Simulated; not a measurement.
## Molecular dynamics of SrLiAlF₆

The input (input.yaml):

```yaml
crystal:
  lattice:
    - [5.040376, 0.0, 0.0]
    - [-2.520188, 4.365093, 0.0]
    - [0.0, 0.0, 10.246602]
  atoms:
    - { symbol: Li, position: [0.3247738, 0.71983662, 0.24214326] }
    - { symbol: Li, position: [0.71453871, 0.32448854, 0.7736206] }
    - { symbol: Sr, position: [-0.01152999, -0.01209425, -0.00530181] }
    - { symbol: Sr, position: [-0.00945966, -0.02629379, 0.50355582] }
    - { symbol: Al, position: [0.70513924, 0.36100807, 0.26417503] }
    - { symbol: Al, position: [0.3493759, 0.66955417, 0.74493448] }
    - { symbol: F, position: [0.33862122, 0.00829768, 0.14500359] }
    - { symbol: F, position: [0.65415472, 0.59588209, 0.66474808] }
    - { symbol: F, position: [0.37159939, 0.96059658, 0.665648] }
    - { symbol: F, position: [0.03807311, 0.39363364, 0.65167954] }
    - { symbol: F, position: [0.99915884, 0.62936194, 0.35685723] }
    - { symbol: F, position: [0.96753343, 0.3826315, 0.14975695] }
    - { symbol: F, position: [0.6703405, 0.64611489, 0.14506161] }
    - { symbol: F, position: [0.62004966, 0.00810883, 0.35559979] }
    - { symbol: F, position: [0.03741054, 0.63936865, 0.85619907] }
    - { symbol: F, position: [0.39959178, 0.36696848, 0.37425639] }
    - { symbol: F, position: [0.58526227, 0.98170206, 0.87991434] }
    - { symbol: F, position: [0.32855149, 0.34588253, 0.83785737] }
basis:
  ecutwfc: 150.0
kpoints:
  mp_grid: { grid: [3, 3, 1] }
hamiltonian:
  xc: pbe
scf:
  occupations: { method: fermi_dirac, width: 0.05 }
  lower_state_search: "off"
md:
  timestep: 1
  n_steps: 200
  ensemble: nvt_langevin
  temperature: 2400.0
  initial_velocities: maxwell_boltzmann
  seed: 472272
  friction: 0.005
```

Command:

```bash
$ dft run input.yaml --threads 1 --pin off --max-ram 3072MiB --backend cpu --events-out ev --progress --plain --runs-dir out
```

It goes on from the last frame of an earlier run, with new velocities.

Output, in part (step lines):

```
md step     0: t =     0.00 fs  T =  2266.7 K  F+E_penalty+E_count = -17883.47251516 eV  E_kin = 5.273808 eV  (10 SCF iters)
md step     1: t =     1.00 fs  T =  2319.6 K  F+E_penalty+E_count = -17883.72697672 eV  E_kin = 5.396960 eV  (8 SCF iters)
md step     2: t =     2.00 fs  T =  2462.3 K  F+E_penalty+E_count = -17883.94715115 eV  E_kin = 5.728997 eV  (8 SCF iters)
md step     3: t =     3.00 fs  T =  2581.0 K  F+E_penalty+E_count = -17884.11897011 eV  E_kin = 6.005254 eV  (8 SCF iters)
md step     4: t =     4.00 fs  T =  2676.1 K  F+E_penalty+E_count = -17884.24492685 eV  E_kin = 6.226386 eV  (8 SCF iters)
md step     5: t =     5.00 fs  T =  2685.9 K  F+E_penalty+E_count = -17884.31805092 eV  E_kin = 6.249273 eV  (6 SCF iters)
md step     6: t =     6.00 fs  T =  2610.4 K  F+E_penalty+E_count = -17884.33959054 eV  E_kin = 6.073529 eV  (7 SCF iters)
md step     7: t =     7.00 fs  T =  2487.1 K  F+E_penalty+E_count = -17884.31189713 eV  E_kin = 5.786695 eV  (7 SCF iters)
[... lines left out ...]
md step   199: t =   199.00 fs  T =  2822.4 K  F+E_penalty+E_count = -17882.31256096 eV  E_kin = 6.566747 eV  (7 SCF iters)
md step   200: t =   200.00 fs  T =  2817.8 K  F+E_penalty+E_count = -17882.12739477 eV  E_kin = 6.556178 eV  (8 SCF iters)
```

The steps, from the saved trajectory:

```tsv
time (fs)	T (K)	potential energy less start (eV)
0.0	2267	0.000
6.0	2610	-0.867
12.0	2168	-0.491
18.0	2157	-0.424
24.0	2410	-0.849
30.0	1974	0.177
36.0	1872	0.618
42.0	2414	-0.480
48.0	2256	0.142
54.0	2177	0.811
60.0	2568	0.114
66.0	2763	-0.508
72.0	2456	-0.062
78.0	2183	0.560
84.0	2267	0.441
90.0	2063	0.789
96.0	2057	1.242
102.0	2212	1.022
108.0	2465	0.728
114.0	2618	0.845
120.0	2563	0.951
126.0	2739	0.599
132.0	2629	1.159
138.0	2491	1.169
144.0	2472	1.296
150.0	2074	2.444
156.0	1714	3.274
162.0	2675	1.144
168.0	2536	0.858
174.0	2364	1.521
180.0	2157	2.006
186.0	2045	2.119
192.0	2839	0.797
198.0	2887	0.984
```

The run went to its last step. A run of 0.2 ps of so small a system gives no equilibrium averages. The plane-wave cutoff is below what these datasets need, so energies and pressures aren't converged. Limits of this set-up: coarse k mesh.

Mean squared displacements from the first frame to the last, about the centre of mass: Li 0.20 Å², Sr 0.15 Å², Al 0.15 Å², F 0.60 Å².

Last frame:

```xyz
18
Lattice="5.0404 0.0000 0.0000 -2.5202 4.3651 0.0000 0.0000 0.0000 10.2466" Properties=species:S:1:pos:R:3
Li -0.116 3.460 1.964
Li 2.295 1.331 7.630
Sr 0.037 -0.181 -0.254
Sr -0.489 -0.135 4.617
Al 2.655 1.486 2.079
Al -0.042 2.648 7.717
F 2.102 0.549 0.724
F 1.801 3.182 6.758
F -0.721 3.963 6.827
F -0.156 1.593 6.284
F 2.980 2.527 3.223
F 3.660 2.435 0.950
F 1.359 2.292 1.890
F 3.849 0.191 2.529
F -1.573 2.384 8.554
F 1.595 0.541 3.377
F 0.533 3.950 8.849
F 1.226 1.671 8.797
```

Run time: 7.1 min on 1 thread of Arm Neoverse V1, on a shared host, peak memory 0.3 GiB.
